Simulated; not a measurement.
# SnO2: N on a O site, part 2 of 4

What does N on a O site do to the electrons of SnO2 (I4_1/amd host)? The defect is relaxed in a supercell and its densities are compared with the perfect crystal's.

DFT PBE, scalar-relativistic, plane waves, PAW.

## 3. Relaxing the defect cell

Atoms within 3.2 Å of the site are nudged at random by about 0.03 Å, and the nearest get small starting moments, so that symmetry and spin can break.

Edit input.yaml of step 2 so:

```diff
@@ -7,4 +7,4 @@
     - { symbol: Sn, position: [0.625, 0.875, 0.25] }
-    - { symbol: Sn, position: [0.125, 0.375, 0.25] }
-    - { symbol: Sn, position: [0.375, 0.125, 0.5] }
+    - { symbol: Sn, position: [0.125690462, 0.3774557927, 0.2479866648], spin: 0.5 }
+    - { symbol: Sn, position: [0.3784661386, 0.1207439271, 0.498822616], spin: 0.5 }
     - { symbol: Sn, position: [0.875, 0.625, 0.5] }
@@ -19,6 +19,6 @@
     - { symbol: Sn, position: [0.5, 0.5, 0.5] }
-    - { symbol: Sn, position: [0.0, 0.0, 0.5] }
+    - { symbol: Sn, position: [-0.005235732, -0.0010124833, 0.5029334772], spin: 0.5 }
     - { symbol: Sn, position: [0.25, 0.75, 0.75] }
     - { symbol: Sn, position: [0.75, 0.25, 0.75] }
-    - { symbol: O, position: [0.203478, 0.203478, 0.398261] }
+    - { symbol: "N", position: [0.2099336513, 0.2065971764, 0.3976806069], spin: 0.5 }
     - { symbol: O, position: [0.703478, 0.703478, 0.398261] }
@@ -31,4 +31,4 @@
     - { symbol: O, position: [0.421522, 0.671522, 0.351739] }
-    - { symbol: O, position: [0.921522, 0.171522, 0.351739] }
-    - { symbol: O, position: [0.171522, 0.921522, 0.601739] }
+    - { symbol: O, position: [0.9239119259, 0.1694346713, 0.3541067879] }
+    - { symbol: O, position: [0.1754193484, 0.9268117792, 0.5962029592] }
     - { symbol: O, position: [0.671522, 0.421522, 0.601739] }
@@ -39,6 +39,6 @@
     - { symbol: O, position: [0.796522, 0.796522, 0.101739] }
-    - { symbol: O, position: [0.296522, 0.296522, 0.101739] }
-    - { symbol: O, position: [0.546522, 0.046522, 0.351739] }
-    - { symbol: O, position: [0.046522, 0.546522, 0.351739] }
-    - { symbol: O, position: [0.296522, 0.296522, 0.601739] }
+    - { symbol: O, position: [0.2971275949, 0.2991029297, 0.0994527177] }
+    - { symbol: O, position: [0.5415254887, 0.04323023, 0.35173407] }
+    - { symbol: O, position: [0.0484118923, 0.5511046008, 0.3495937948] }
+    - { symbol: O, position: [0.2924051685, 0.298025457, 0.6026451161] }
     - { symbol: O, position: [0.796522, 0.796522, 0.601739] }
@@ -54,2 +54,4 @@
     - { symbol: O, position: [0.578478, 0.328478, 0.898261] }
+magnetization:
+  spin_polarized: true
 basis:
@@ -67,5 +69,10 @@
   stress: false
-  eigenvalues: true
+  eigenvalues: false
   bader: false
-  write_density: true
+  write_density: false
   volumetric_format: npy
+  populations: true
+relax:
+  adjacent_minimum: "off"
+  max_steps: 30
+  f_tol: 0.05
```

Launch:

```console
dft run input.yaml --threads 4 --pin off --max-ram 10240MiB --backend cpu --events-out ev --progress --plain --runs-dir out
```

Standard output:

```text
settings of this run that can trade accuracy for cost: output.eigenvalues: false. Do not mix this run's numbers with those of runs without the same settings; the input reference describes each key
Warning: RAYON_NUM_THREADS=4 ignored (pool sized by the plan → 4); use --threads N
Engine: dft, aarch64-unknown-linux-gnu
Pseudopotentials: kind: paw
Pseudopotential: Sn, paw, valence charge 14, recommended cutoff 420 eV (normal), Sn.paw
Pseudopotential: N, paw, valence charge 5, recommended cutoff 420 eV (normal), N.paw
Pseudopotential: O, paw, valence charge 6, recommended cutoff 420 eV (normal), O.paw
Functional definition: PBE
  parameter kappa = 0.804
  parameter beta = 0.06672455060314922
  exchange = pbe_x(kappa = kappa, mu = beta*pi^2/3)
  correlation = pbe_c(beta = beta)
Crystal: 48 atoms, lattice volume = 655.876 Å³
Basis set: ecut = 420 eV, 12805 PW (Γ), exchange–correlation on 120×120×160 points (8 copies of the dense FFT grid, shifted against one another)
Bands: 257, of which v1, the nominal top of the filled ones, is band 208 counted from 1 (207 counted from 0)
Symmetry: 1 space group operations
Space group: P1 (ITA 1), of the structure as read, at distance tolerance 8.7e-5 Å
Magnetic group: BNS 1.1 (UNI 1), of the structure as read, at distance tolerance 8.7e-5 Å
k-points: 4
Non-local potential: Sn, projectors of the file, l = 0: 2, l = 1: 2, l = 2: 2, l = 3: 2
Non-local potential: N, projectors of the file, l = 0: 2, l = 1: 2, l = 2: 1
Non-local potential: O, projectors of the file, l = 0: 2, l = 1: 2, l = 2: 1
PAW form: soft (Blöchl's): semilocal exchange-correlation on the pseudo side does not see the compensation charge
PAW one-centre angular grid: Sn, 590 points (default); XC on 64 Gauss nodes
PAW one-centre angular grid: N, 110 points (default); XC on 64 Gauss nodes
PAW one-centre angular grid: O, 110 points (default); XC on 64 Gauss nodes
Initial density: superposition of atomic densities (chi_scale 0.1, normalization cell, long waves kept (reshape's long-wave potential 0.20 eV rms))
Starting moments: Σ|m| = 2 μB on 4 of 48 sites
Initial wavefunctions: pseudopotential atomic-orbital guess
Functional: x = pbe(κ = 0.804, μ = 0.2195149727645171), c = pbe(β = 0.06672455060314922)
SCF iter   1: F=—  HF=-114365.106265 eV  |F-HF|=—  |Δ(HF+E_count)|=         —  Δρ=4.80e-2 (↑4.10e-2 ↓4.80e-2)  dr2=4.98e1  dr2_m=6.16e-1  M=0.052 μB ∫|m|=0.219 μB  β_m=0.30  ethr=3.10e-3  ⟨swp⟩=5.0  Hψ=7514  notcnv=0  defer=111
preconditioner: auto → Kerker (q_TF=auto, 2.528 Å⁻¹)  [metal: Δε(μ)=0.022 eV  Ē_g=19.785 eV  σ=0.050 eV  W_gap=0.24  n_scr=184 (ndim 8)  ℏωp=29.5 eV  f_vac=0.053  D(μ)=31.87/eV (n_scr^D=292)]
spin=Collinear: Kerker preconditioning applied to the charge; magnetization (m = ρ↑ − ρ↓) channel mixes plain (no charge-response kernel on spin).
SCF iter   2: F=—  HF=-114358.348453 eV  |F-HF|=—  |Δ(HF+E_count)|=    6.76e0  Δρ=3.12e-2 (↑2.82e-2 ↓3.12e-2)  dr2=1.68e1  dr2_m=4.76e-1  M=0.999 μB ∫|m|=1.038 μB  β_m=0.30  ethr=3.10e-3  ⟨swp⟩=2.0  Hψ=3202  notcnv=0  defer=334
preconditioner: auto → Resta (q_TF=auto, 2.528 Å⁻¹)  ε∞=3.3  [insulator: Δε(μ)=0.223 eV  Ē_g=19.635 eV  σ=0.050 eV  W_gap=1.00  n_scr=184 (ndim 8)  ℏωp=29.5 eV  f_vac=0.056  D(μ)=0.10/eV (n_scr^D=0)  ε∞_Penn≈3.3]
spin=Collinear: Resta preconditioning applied to the charge; magnetization (m = ρ↑ − ρ↓) channel mixes plain (no charge-response kernel on spin).
SCF iter   3: F=—  HF=-114355.151891 eV  |F-HF|=—  |Δ(HF+E_count)|=    3.20e0  Δρ=1.63e-2 (↑1.47e-2 ↓1.63e-2)  dr2=6.43e0  dr2_m=1.58e-1  M=0.805 μB ∫|m|=0.847 μB  β_m=0.30  ethr=3.10e-3  ⟨swp⟩=2.0  Hψ=2548  notcnv=0  defer=334
SCF iter   4: F=—  HF=-114354.452502 eV  |F-HF|=—  |Δ(HF+E_count)|=   6.99e-1  Δρ=1.16e-2 (↑8.64e-3 ↓1.16e-2)  dr2=1.31e0  dr2_m=2.19e-1  M=1.000 μB ∫|m|=1.053 μB  β_m=0.30  ethr=1.55e-3  ⟨swp⟩=2.2  Hψ=2445  notcnv=0  defer=326
SCF iter   5: F=—  HF=-114354.408376 eV  |F-HF|=—  |Δ(HF+E_count)|=   4.41e-2  Δρ=5.78e-3 (↑5.34e-3 ↓5.78e-3)  dr2=1.71e-1  dr2_m=1.42e-1  M=1.000 μB ∫|m|=1.062 μB  β_m=0.30  ethr=3.17e-4  ⟨swp⟩=3.2  Hψ=2669  notcnv=0  defer=326
SCF iter   6: F=—  HF=-114354.494531 eV  |F-HF|=—  |Δ(HF+E_count)|=   8.62e-2  Δρ=4.35e-3 (↑4.04e-3 ↓4.35e-3)  dr2=7.82e-2  dr2_m=8.45e-2  M=1.000 μB ∫|m|=1.070 μB  β_m=0.30  ethr=4.11e-5  ⟨swp⟩=2.0  Hψ=2757  notcnv=0  defer=326
SCF iter   7: F=—  HF=-114354.581048 eV  |F-HF|=—  |Δ(HF+E_count)|=   8.65e-2  Δρ=3.09e-3 (↑3.09e-3 ↓2.93e-3)  dr2=1.37e-2  dr2_m=5.11e-2  M=1.000 μB ∫|m|=1.078 μB  β_m=0.30  ethr=1.88e-5  ⟨swp⟩=2.0  Hψ=2966  notcnv=0  defer=326
SCF iter   8: F=—  HF=-114354.606586 eV  |F-HF|=—  |Δ(HF+E_count)|=   2.55e-2  Δρ=2.25e-3 (↑2.25e-3 ↓2.19e-3)  dr2=2.70e-3  dr2_m=2.90e-2  M=1.000 μB ∫|m|=1.083 μB  β_m=0.30  ethr=3.31e-6  ⟨swp⟩=2.0  Hψ=2850  notcnv=0  defer=326
Mixer restart at iter 8: flushing history
spin-set hold released at iteration 8 (site moments contracting): the magnetisation degrees of freedom join the quasi-Newton model from the next iteration; the mixer history was flushed
SCF iter   9: F=—  HF=-114354.619095 eV  |F-HF|=—  |Δ(HF+E_count)|=   1.25e-2  Δρ=1.69e-3 (↑1.67e-3 ↓1.69e-3)  dr2=1.96e-3  dr2_m=1.66e-2  M=1.000 μB ∫|m|=1.088 μB  β_m=0.65  ethr=6.50e-7  ⟨swp⟩=2.5  Hψ=2835  notcnv=0  defer=326
SCF iter  10: F=—  HF=-114354.637603 eV  |F-HF|=—  |Δ(HF+E_count)|=   1.85e-2  Δρ=2.50e-4 (↑2.50e-4 ↓1.49e-4)  dr2=6.32e-4  dr2_m=7.19e-5  M=1.000 μB ∫|m|=1.105 μB  β_m=0.65  ethr=4.73e-7  ⟨swp⟩=3.5  Hψ=4118  notcnv=0  defer=326
SCF iter  11: F=—  HF=-114354.637639 eV  |F-HF|=—  |Δ(HF+E_count)|=   3.66e-5  Δρ=9.42e-5 (↑5.69e-5 ↓9.42e-5)  dr2=1.80e-4  dr2_m=1.50e-5  M=1.000 μB ∫|m|=1.106 μB  β_m=0.70  ethr=1.52e-7  ⟨swp⟩=2.0  Hψ=2729  notcnv=0  defer=332
SCF iter  12: F=—  HF=-114354.637663 eV  |F-HF|=—  |Δ(HF+E_count)|=   2.40e-5  Δρ=4.23e-5 (↑4.23e-5 ↓4.19e-5)  dr2=4.38e-5  dr2_m=2.69e-6  M=1.000 μB ∫|m|=1.106 μB  β_m=0.70  ethr=1.51e-8  ⟨swp⟩=2.0  Hψ=5998  notcnv=0
SCF iter  13: F=-114354.637670 eV  HF=-114354.637672 eV  |F-HF|=1.43e-6  |Δ(HF+E_count)|=   8.57e-6  Δρ=2.01e-5 (↑1.68e-5 ↓2.01e-5)  dr2=8.93e-6  dr2_m=2.41e-7  M=1.000 μB ∫|m|=1.106 μB  ethr=1.06e-8  ⟨swp⟩=3.4  Hψ=4633  notcnv=0
SCF 1 converged in 13 iterations: F = -114354.637670 eV  dr2 = 8.93e-6
relax step   1: F+E_penalty+E_count = -114354.63767031 eV  Δ(F+E_penalty+E_count) = +0.000e0 eV  max|allowed force component| = 1.361e0 eV/Å  Δτ_max = 0.0000 Å  (13 SCF iters, dr2 threshold 6.25e-5 eV, accepted)
[... 14 lines left out ...]
relax step   2: F+E_penalty+E_count = -114354.83419141 eV  Δ(F+E_penalty+E_count) = -1.965e-1 eV  max|allowed force component| = 3.604e-1 eV/Å  Δτ_max = 0.0826 Å  (6 SCF iters, dr2 threshold 1.00e-4 eV, accepted)
[... 10 lines left out ...]
relax step   3: F+E_penalty+E_count = -114354.86795612 eV  Δ(F+E_penalty+E_count) = -3.376e-2 eV  max|allowed force component| = 1.462e-1 eV/Å  Δτ_max = 0.0856 Å  (7 SCF iters, dr2 threshold 8.12e-6 eV, accepted)
[... 11 lines left out ...]
relax step   4: F+E_penalty+E_count = -114354.87340789 eV  Δ(F+E_penalty+E_count) = -5.452e-3 eV  max|allowed force component| = 2.424e-2 eV/Å  Δτ_max = 0.0233 Å  (8 SCF iters, accepted)
SCF converged after 8 iterations
Magnetization: 1.0000 μB (208.0000 up, 207.0000 down)
Absolute magnetization: 1.1088 μB (∫|ρ↑−ρ↓|, with the PAW one-centre terms)
Spin contamination: 0.0046 ħ² per cell (⟨S²⟩ above its minimum at these occupations)
Per-site moments (μB) at R_I (Å): [(-3.75656206330642e-5, 0.84472919811058), (-0.0014434827203592974, 0.8368282959939366), (-0.0014790027148824973, 0.8367078356624124), (2.3326650027028386e-5, 0.8456762130745237), (-3.769115233977092e-5, 0.8455861140728521), (4.9430231164009226e-5, 0.8432382323699386), (-2.4353983780370947e-5, 0.8420971476791366), (-2.5103622599405072e-5, 0.8466075336992326), (-1.845501333277629e-5, 0.8461144715555451), (7.837695072045366e-7, 0.8454717719551258), (-0.00030394946129511205, 0.843496701293897), (-5.185755187879676e-5, 0.8462355384428385), (-2.6154713753920324e-5, 0.8478025030162051), (-0.0014090890095055327, 0.8513025199702234), (-0.0003000544476445978, 0.8424751297322624), (-3.8772243617370804e-5, 0.846361887524547), (0.6774320819764674, 0.864365928915312), (0.0012612015087621641, 0.848559145574828), (0.00022040277785940514, 0.8469821181671671), (8.771354280106253e-5, 0.8367078356624124), (1.699448671661517e-5, 0.84412219169526), (0.0022329732257260937, 0.8482585043747495), (0.00023086709405732304, 0.8464388361565327), (0.00013992147092560246, 0.8368282959939366), (-0.0002842597176000108, 0.8478025030162051), (0.00798081594884818, 0.843496701293897), (0.007778552293661596, 0.8424751297322624), (0.00016894409549914847, 0.847926417016061), (3.421717760990287e-5, 0.846516548386226), (0.0003895729310952227, 0.8454717719551258), (-5.822320788006309e-5, 0.8458401445272068), (-4.907433741312987e-5, 0.8461144715555451), (1.4158270449554057e-5, 0.84472919811058), (0.022078406476804265, 0.8466779360310949), (0.02202648092886211, 0.8484290058082372), (0.022556181669726953, 0.8486515521856575), (0.023127065710753215, 0.8455861140728521), (0.0011449057669596701, 0.8456762130745237), (-0.00024944015175889904, 0.8473980013960316), (0.0006123783955206932, 0.8473847422700631), (0.0010635307101732328, 0.8473917567903272), (-0.0019385633337707586, 0.8462854540826842), (-0.001666650305032744, 0.8467410934616983), (0.005373398977925727, 0.8462355384428385), (0.0011547215181711933, 0.8479287336953599), (0.004288481893918078, 0.8469506464759669), (0.0001519206982258812, 0.8475561407004932), (0.0007879867928505997, 0.846361887524547)]
Free energy (F): -114354.873408 eV
Harris-Foulkes:  -114354.873408 eV  (|F-HF|=6.29e-8)
Internal energy: -114354.873408 eV  (E = F + TS)
E sigma→0 (E₀):  -114354.873408 eV
Fermi energy:    7.829287 eV
--- Per-component energies (eV) ---
  E_band       = -1745.680616
  E_kinetic    = 8610.706819
  E_local      = -28326.313756  (includes V_loc(G=0)·N_el)
  E_nonlocal   = 1074.451048
  E_hartree    = 14243.560874
  E_xc         = -8418.252596
  E_vxc        = -4483.262232  (∫ρ·V_xc dr)
  E_paw        = -71404.434805  (= ΣΔE_a)
  E_vpaw       = -7108.463439  (= ΣTr[D̂ρ^β])
  E_aug_tail   = 0.076645  (compensation charges beyond the density's cutoff)
  E_ewald      = -30134.667637
  E_smearing   = -0.000000  (= −TS)
  E_closure    = 0.000000  (closes the sum)
  Σ components = -114354.873408   (vs F -114354.873408, Δ=0.00e0)
--- Forces (eV/Å), atoms counted from 1 ---
  atom   1  Sn     0.00354862     0.00407847    -0.00137371
  atom   2  Sn     0.00602120     0.01049115     0.00724512
  atom   3  Sn    -0.01319584     0.00982795    -0.01113572
  atom   4  Sn    -0.00371085    -0.02423827    -0.00199108
  atom   5  Sn     0.00699161     0.01298261     0.00006886
  atom   6  Sn     0.00181647     0.01418829    -0.00139123
  atom   7  Sn     0.00216141     0.00691375     0.00245708
  atom   8  Sn    -0.01089111     0.00795602     0.01063531
  atom   9  Sn     0.00331179    -0.00369230    -0.00065842
  atom  10  Sn     0.02150370     0.00343482     0.00535323
  atom  11  Sn    -0.00888164    -0.00370727     0.00487414
  atom  12  Sn     0.01232354    -0.00584131     0.00712655
  atom  13  Sn    -0.02193634    -0.00495546     0.00285671
  atom  14  Sn     0.01015082    -0.01027669    -0.01907554
  atom  15  Sn    -0.00784668    -0.00564657     0.01957078
  atom  16  Sn     0.00828356    -0.00960544    -0.00283545
  atom  17  N     -0.00341182    -0.00263486     0.01393929
  atom  18  O      0.01069873     0.00894186     0.01326387
  atom  19  O     -0.00476753     0.00113363     0.00297002
  atom  20  O      0.00362513    -0.00077389    -0.00859359
  atom  21  O     -0.00194355    -0.00692192    -0.00380568
  atom  22  O      0.00695902    -0.00449744     0.00475230
  atom  23  O     -0.00563317    -0.00405133    -0.00087496
  atom  24  O      0.01554554    -0.00744037     0.00760980
  atom  25  O     -0.00563746    -0.00214908    -0.00593067
  atom  26  O     -0.00732489     0.00427633     0.00892873
  atom  27  O      0.00038733    -0.01043630    -0.00053356
  atom  28  O      0.00598619     0.00139836    -0.00176905
  atom  29  O     -0.01001264     0.00921598    -0.00104079
  atom  30  O     -0.00578737     0.00080310    -0.00048338
  atom  31  O     -0.01747726     0.00409618     0.00006995
  atom  32  O      0.00645688    -0.00082648     0.00017400
  atom  33  O     -0.00761789    -0.00268445    -0.00113592
  atom  34  O      0.00158305     0.00008220    -0.00686911
  atom  35  O     -0.00769208     0.01209447    -0.01777081
  atom  36  O      0.01471474     0.00124970    -0.00912090
  atom  37  O     -0.00144593    -0.01618918    -0.00252160
  atom  38  O      0.00899342     0.00637908    -0.00904559
  atom  39  O     -0.00707362    -0.00525334     0.00543305
  atom  40  O     -0.00028367     0.00220833    -0.00516939
  atom  41  O      0.00267207    -0.00313259     0.00343076
  atom  42  O     -0.00546238     0.00031797    -0.01008334
  atom  43  O      0.00724606     0.00343609     0.01238161
  atom  44  O     -0.00197543     0.01087995    -0.00172670
  atom  45  O      0.00665134    -0.00338893    -0.00244333
  atom  46  O     -0.01447893    -0.00693764     0.00634161
  atom  47  O      0.01262293     0.00996251    -0.00766664
  atom  48  O     -0.00575641    -0.00104867    -0.00449034
  max |Σ_I F_I| component: 5.37e-5 eV/Å
--- Relaxed structure (4 steps of the walk, 4 accepted, 0 SCFs on fresh bases) ---
  F+E_penalty+E_count = -114354.87340789 eV   max|allowed force component| = 2.424e-2 eV/Å
  atoms:
    - { symbol: Sn, position: [0.6249079995362701, 0.8742195261121083, 0.24892066204149788] }
    - { symbol: Sn, position: [0.12213780685848133, 0.37866065030069174, 0.2459152111391744] }
    - { symbol: Sn, position: [0.3786965626385982, 0.12247696682251213, 0.5033235205260558] }
    - { symbol: Sn, position: [0.8747398561540998, 0.6259013944362766, 0.5007017175640515] }
    - { symbol: Sn, position: [0.1250715185322253, 0.37552757772977063, 0.7496101429807752] }
    - { symbol: Sn, position: [0.6268796319730209, 0.8750556427671593, 0.7497556131002144] }
    - { symbol: Sn, position: [0.8743647118854587, 0.6259366094389627, -0.00029411182666611024] }
    - { symbol: Sn, position: [0.3752080033661356, 0.12437564347602781, 0.00013249111490412635] }
    - { symbol: Sn, position: [0.00035650750488051613, 0.0008980457870283607, -0.00043317278786293354] }
    - { symbol: Sn, position: [0.4996917447122851, 0.5002493763884527, -0.00014678651068270043] }
    - { symbol: Sn, position: [0.7476912727738185, 0.2491211036501792, 0.2500395044928543] }
    - { symbol: Sn, position: [0.24923440478554143, 0.749345804798528, 0.24986456120742961] }
    - { symbol: Sn, position: [0.5008168605191458, 0.5003469117732744, 0.4996646589488081] }
    - { symbol: Sn, position: [0.0014293848765559258, 0.0013679448311394815, 0.4991762652774157] }
    - { symbol: Sn, position: [0.25000788712155797, 0.7483542035743525, 0.751278109758334] }
    - { symbol: Sn, position: [0.749746150549481, 0.25034620678679403, 0.7503404078317246] }
    - { symbol: N, position: [0.21032158461875886, 0.21123337002360942, 0.3948852688283753] }
    - { symbol: O, position: [0.7041867784480442, 0.7048569839535366, 0.39768790525038267] }
    - { symbol: O, position: [0.953019421675247, 0.45421723757775717, 0.6487340548715299] }
    - { symbol: O, position: [0.4545332269686936, 0.9524345907505491, 0.6501911706779409] }
    - { symbol: O, position: [0.7048498704070425, 0.7033269774527419, 0.8973091465867236] }
    - { symbol: O, position: [0.20541802128878744, 0.20397895969757512, 0.8969124109458793] }
    - { symbol: O, position: [0.4524182200465706, 0.9526458013619666, 0.14858685790883175] }
    - { symbol: O, position: [0.9506875776254398, 0.45448372746506605, 0.14739279673687805] }
    - { symbol: O, position: [0.4248655412876048, 0.6664902537779954, 0.3479718932840181] }
    - { symbol: O, position: [0.9223587555368539, 0.16761779317826114, 0.34707657252983337] }
    - { symbol: O, position: [0.1695850582313535, 0.9206635189396468, 0.6062992925450396] }
    - { symbol: O, position: [0.6684725351649086, 0.4250277154127848, 0.6050367571721187] }
    - { symbol: O, position: [0.9240907784273211, 0.16945981829864715, 0.8493435900108206] }
    - { symbol: O, position: [0.4258142326543979, 0.668096710689629, 0.8483012751467836] }
    - { symbol: O, position: [0.666119619248821, 0.42537990237783796, 0.10569280968620859] }
    - { symbol: O, position: [0.1672297574055756, 0.9252496385097837, 0.10504519410865698] }
    - { symbol: O, position: [0.7968583021442097, 0.7971176858670656, 0.10107729344230926] }
    - { symbol: O, position: [0.29706514471055057, 0.2956736641635974, 0.10165048432114762] }
    - { symbol: O, position: [0.5434666863233515, 0.04493861038167088, 0.35116865151092524] }
    - { symbol: O, position: [0.04470698150913782, 0.5453935603125641, 0.35287963930920946] }
    - { symbol: O, position: [0.2954131249008849, 0.2979721244317986, 0.6011222246106731] }
    - { symbol: O, position: [0.7976247754715874, 0.7988781827800304, 0.6004807419135465] }
    - { symbol: O, position: [0.04651878353788902, 0.5441468109542509, 0.8537050769742942] }
    - { symbol: O, position: [0.5466980687118999, 0.045245762186422955, 0.8524850238086591] }
    - { symbol: O, position: [0.8243000795300675, 0.08220597362426707, 0.14428585448619058] }
    - { symbol: O, position: [0.3222421524369626, 0.5867433782670463, 0.14051795089537836] }
    - { symbol: O, position: [0.5860978281870468, 0.32315480885984904, 0.4040815024672084] }
    - { symbol: O, position: [0.08224854369942536, 0.8255599312845106, 0.4006234271438418] }
    - { symbol: O, position: [0.32684571808332674, 0.5809234513121249, 0.6458287133473599] }
    - { symbol: O, position: [0.827611834300972, 0.08157041033821866, 0.6464588221605801] }
    - { symbol: O, position: [0.08102079658433425, 0.8263226118442561, 0.900658899307193] }
    - { symbol: O, position: [0.5813758356453753, 0.32569050615167733, 0.9011237137534326] }
--- Löwdin populations: 48 sites ---
  site symbol       q [e]    m [muB]
     0     Sn     12.2387    -0.0007
     1     Sn     12.2841    -0.0127
     2     Sn     12.2841    -0.0127
     3     Sn     12.2390    -0.0010
     4     Sn     12.2384    -0.0007
     5     Sn     12.2348    -0.0004
     6     Sn     12.2345    -0.0001
     7     Sn     12.2383    -0.0007
     8     Sn     12.2383    -0.0001
     9     Sn     12.2375    -0.0004
    10     Sn     12.2400    -0.0011
    11     Sn     12.2400    -0.0006
    12     Sn     12.2395    -0.0004
    13     Sn     12.2941    -0.0120
    14     Sn     12.2391    -0.0008
    15     Sn     12.2393    -0.0003
    16      N      5.6661     0.9145
    17      O      6.8130     0.0014
    18      O      6.8145     0.0003
    19      O      6.8137     0.0002
    20      O      6.8133     0.0000
    21      O      6.8136     0.0024
    22      O      6.8142     0.0003
    23      O      6.8134     0.0002
    24      O      6.8130    -0.0003
    25      O      6.8154     0.0101
    26      O      6.8155     0.0099
    27      O      6.8128     0.0002
    28      O      6.8135     0.0000
    29      O      6.8131     0.0004
    30      O      6.8133    -0.0000
    31      O      6.8134    -0.0001
    32      O      6.8145     0.0000
    33      O      6.8108     0.0230
    34      O      6.8110     0.0229
    35      O      6.8102     0.0235
    36      O      6.8105     0.0241
    37      O      6.8112     0.0014
    38      O      6.8146    -0.0003
    39      O      6.8136     0.0007
    40      O      6.8134     0.0011
    41      O      6.8160    -0.0020
    42      O      6.8161    -0.0018
    43      O      6.8123     0.0058
    44      O      6.8135     0.0012
    45      O      6.8131     0.0046
    46      O      6.8142     0.0001
    47      O      6.8134     0.0009
  spilling = 0.005204 (of n_electrons = 415.000000)
settings of this run that can trade accuracy for cost: output.eigenvalues: false. Do not mix this run's numbers with those of runs without the same settings; the input reference describes each key
```

Run time: 97 s. Hardware: 4 threads of Arm Neoverse V2, shared host; peak memory 3.4 GiB.

| step | energy from step 1 (eV) | largest force component (eV/Å) |
| --- | --- | --- |
| 1 | 0.000 | 1.361 |
| 2 | -0.197 | 0.360 |
| 3 | -0.230 | 0.146 |
| 4 | -0.236 | 0.024 |

[end of part 2 of 4]
